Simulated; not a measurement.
# CH3F2NSi: single points with varied inputs, part 2 of 2

Gaussian basis; the settings change from run to run. The steps go on from the part before.

## 9. r2SCANh/6-31G

Set apart from the defaults: atoms shaken by 0.08 Å, D4 dispersion, the search for lower states set to off.

The input, in.yaml:

```yaml
crystal:
  periodic: [false, false, false]
  atoms:
    - {symbol: F, position_ang: [0.056258, -0.694421, 1.914094]}
    - {symbol: C, position_ang: [0.455179, -0.442832, 0.475248]}
    - {symbol: F, position_ang: [1.886049, -0.658995, 0.675828]}
    - {symbol: N, position_ang: [0.113116, 0.893154, 0.164020]}
    - {symbol: Si, position_ang: [-0.561347, -0.279098, -0.794737]}
    - {symbol: H, position_ang: [0.035970, 1.813811, 0.750967]}
    - {symbol: H, position_ang: [-0.003309, -0.191293, -2.229745]}
    - {symbol: H, position_ang: [-1.885775, -0.617498, -0.992461]}
basis:
  gaussian: {orbitals: 6-31G}
hamiltonian: {xc: {name: r2SCANh}, dispersion: d4}
scf: {lower_state_search: off}
output: {forces: true}
```

Started as:

```sh
dft run in.yaml --threads 2 --pin off --events-out ev --progress --plain --max-ram 4352MiB
```

Log:

```text
Functional definition: r2SCANh
  name "r2SCANh"
  cite "Bursch, Neugebauer, Ehlert & Grimme, J. Chem. Phys. 156, 134105 (2022) doi:10.1063/5.0086040"
  cite "Furness, Kaplan, Ning, Perdew & Sun, J. Phys. Chem. Lett. 11, 8208 (2020) doi:10.1021/acs.jpclett.0c02405"
  cite "Furness, Kaplan, Ning, Perdew & Sun, J. Phys. Chem. Lett. 11, 9248 (2020) doi:10.1021/acs.jpclett.0c03077"
  parent r2scan
  parameter a = 0.1
  parameter k0 = 0.174
  parameter k1 = 0.065
  parameter a1 = 4.9479
  exchange = (1 - a)*r2scan_x(k0 = k0, k1 = k1, a1 = a1) + a*exact_x
  correlation = r2scan_c
these checks for a lower state are left out or cut short: stability, starts, cluster_reference, orbital_swaps, neighbouring_geometries, increment
646 factors; integrals over basis functions are off by at most 1.8e-4 eV
mean field evaluation 1: about -15870.2807 eV, gradient 5.0e1 eV
mean field evaluation 2: about -15858.8482 eV, gradient 8.5e1 eV
mean field evaluation 4: about -15875.0453 eV, gradient 5.2e0 eV
mean field evaluation 8: about -15875.1482 eV, gradient 4.2e-1 eV
mean field evaluation 16: about -15875.1487 eV, gradient 2.8e-5 eV
mean field -15875.14873973 eV, -583.4009556227 hartree, gradient 4.9e-6 eV, S^2 0.000000; 0 other end points of the search recorded, 0 dependent functions left out
the calculation of the forces begins
reference -15875.14874675 eV, -583.4009558809 hartree; 24, 24 occupied and 31, 31 virtual orbitals, 646 factors
Total energy: -15875.18602693 eV, -583.4023259019 hartree
Atom 0 at     0.056258    -0.694421     1.914094 Å, force    -0.431611    -0.630581    -1.777094 eV/Å
Atom 1 at     0.455179    -0.442832     0.475248 Å, force     6.931363     1.762998    10.595437 eV/Å
Atom 2 at     1.886049    -0.658995     0.675828 Å, force    -1.420682    -0.342077    -1.279627 eV/Å
Atom 3 at     0.113116     0.893154     0.164020 Å, force     0.569669     3.882007     3.125499 eV/Å
Atom 4 at    -0.561347    -0.279098    -0.794737 Å, force    -3.507216    -0.527179    -9.980103 eV/Å
Atom 5 at     0.035970     1.813811     0.750967 Å, force     0.539045    -3.000522    -1.584539 eV/Å
Atom 6 at    -0.003309    -0.191293    -2.229745 Å, force    -0.112552    -0.355027     0.575181 eV/Å
Atom 7 at    -1.885775    -0.617498    -0.992461 Å, force    -2.568016    -0.789618     0.325246 eV/Å
Dipole moment:    -0.609954     0.257929    -0.421027 e Å
Checks for a lower state left out: stability, starts, cluster_reference, orbital_swaps, neighbouring_geometries, increment
```

It took 1.8 s on 2 threads of Arm Neoverse V1, shared host.

Largest force 12.783 eV/Å, dipole 3.77 D.

## 10. wB97X-V/def2-TZVPD

Options: high accuracy, the search for lower states set to full.

The input, in.yaml:

```yaml
crystal:
  periodic: [false, false, false]
  atoms:
    - {symbol: F, position_ang: [0.099566, -0.749549, 1.830455]}
    - {symbol: C, position_ang: [0.536538, -0.315086, 0.618068]}
    - {symbol: F, position_ang: [1.885368, -0.457599, 0.651537]}
    - {symbol: N, position_ang: [0.048075, 0.911272, 0.183593]}
    - {symbol: Si, position_ang: [-0.534076, -0.272819, -0.897314]}
    - {symbol: H, position_ang: [0.019537, 1.790895, 0.673726]}
    - {symbol: H, position_ang: [-0.008449, -0.275298, -2.281249]}
    - {symbol: H, position_ang: [-1.954358, -0.688915, -0.834716]}
basis:
  gaussian: {orbitals: def2-TZVPD}
hamiltonian: {xc: {name: wB97X-V}}
accuracy: high
scf: {lower_state_search: full}
```

Launched as before.

Log:

```text
Functional definition: wB97X-V
  name "wB97X-V"
  cite "Mardirossian & Head-Gordon, Phys. Chem. Chem. Phys. 16, 9904 (2014) doi:10.1039/C3CP54374A"
  cite "Becke, J. Chem. Phys. 107, 8554 (1997) doi:10.1063/1.475007"
  cite "Vydrov & Van Voorhis, J. Chem. Phys. 133, 244103 (2010) doi:10.1063/1.3521275"
  parameter omega = 0.3/bohr
  parameter cx = 0.167
  parameter cx1 = 0.603
  parameter cx2 = 1.194
  parameter css0 = 0.556
  parameter css1 = -0.257
  parameter cos0 = 1.219
  parameter cos1 = -1.850
  parameter b = 6.0
  parameter c = 0.01
  exchange = spin_sum(e_x_unif_sr(omega)*poly(b97_u_x, 1 - cx, cx1, cx2)) + cx*exact_x_sr(omega) + exact_x_lr(omega)
  correlation = spin_sum(e_c_pw_same_spin*poly(b97_u_same, css0, css1))
      + integral(e_c_pw_opposite_spin*poly(b97_u_opposite, cos0, cos1)) + vv10(b, c)
3691 factors; integrals over basis functions are off by at most 3.7e-9 eV
551 factors; integrals over basis functions are off by at most 1.7e-9 eV
mean field evaluation 1: about -15881.2890 eV, gradient 5.2e1 eV
mean field evaluation 2: about -15881.4171 eV, gradient 5.2e1 eV
mean field evaluation 4: about -15886.0530 eV, gradient 2.9e0 eV
mean field evaluation 8: about -15886.0839 eV, gradient 1.2e-1 eV
mean field evaluation 16: about -15886.0839 eV, gradient 1.2e-4 eV
mean field -15886.08393960 eV, -583.8028168058 hartree, gradient 7.9e-8 eV, S^2 0.000000; 0 other end points of the search recorded, 0 dependent functions left out
reference -15886.08393935 eV, -583.8028167968 hartree; 24, 24 occupied and 200, 200 virtual orbitals, 3691 factors
Total energy: -15886.08393935 eV, -583.8028167968 hartree
```

Wall time 69 s (2 threads of Arm Neoverse V1, shared host); peak memory 1.8 GiB.

## 11. All runs side by side

```
             level  charge  multiplicity  geometry  functions  energy (eV)    time
  B3LYP/def2-TZVPP       0             1   relaxed        208   -15890.430    24 s
   wB97M-V/cc-pVDZ      -1             2   relaxed         89   -15881.682   6.5 s
r2SCAN0/def2-TZVPD       1             2   relaxed        224   -15874.080    51 s
 wB97X-V/6-31++G**       0             1    shaken        117   -15862.072    49 s
   rPW86-PBE/6-31G       0             1   relaxed         55   -15904.129     8 s
    PBE0/def2-TZVP       0             1   relaxed        179   -15878.456   3.6 s
      HSE06/STO-3G       0             1   relaxed         32   -15672.073  0.95 s
     r2SCANh/6-31G       0             1    shaken         55   -15875.186   1.8 s
wB97X-V/def2-TZVPD       0             1   relaxed        224   -15886.084    69 s
```

## 12. Results

The summary covers parts 1 to 2.

```
                                         quantity                     value
                                             runs                         9
                                         quickest      HSE06/STO-3G, 0.95 s
                                          slowest  wB97X-V/def2-TZVPD, 69 s
spread of total energies, same state and geometry                  232.1 eV
                  dipole, same state and geometry            1.71 to 2.87 D
```

What this shows: Run time spans a factor of 72, from HSE06/STO-3G to wB97X-V/def2-TZVPD. The jobs differ in tasks and options as well as level. The totals spread over 232 eV; they can't be compared across methods or bases. At the PBE0-D4/def2-TZVP geometry and in the same state, runs without warnings or point charges leave forces up to 3.02 eV/Å (rPW86-PBE/6-31G), against 100.9 eV/Å where the atoms were moved. At that geometry and state the dipole changes by 68 % between the lowest and highest value.
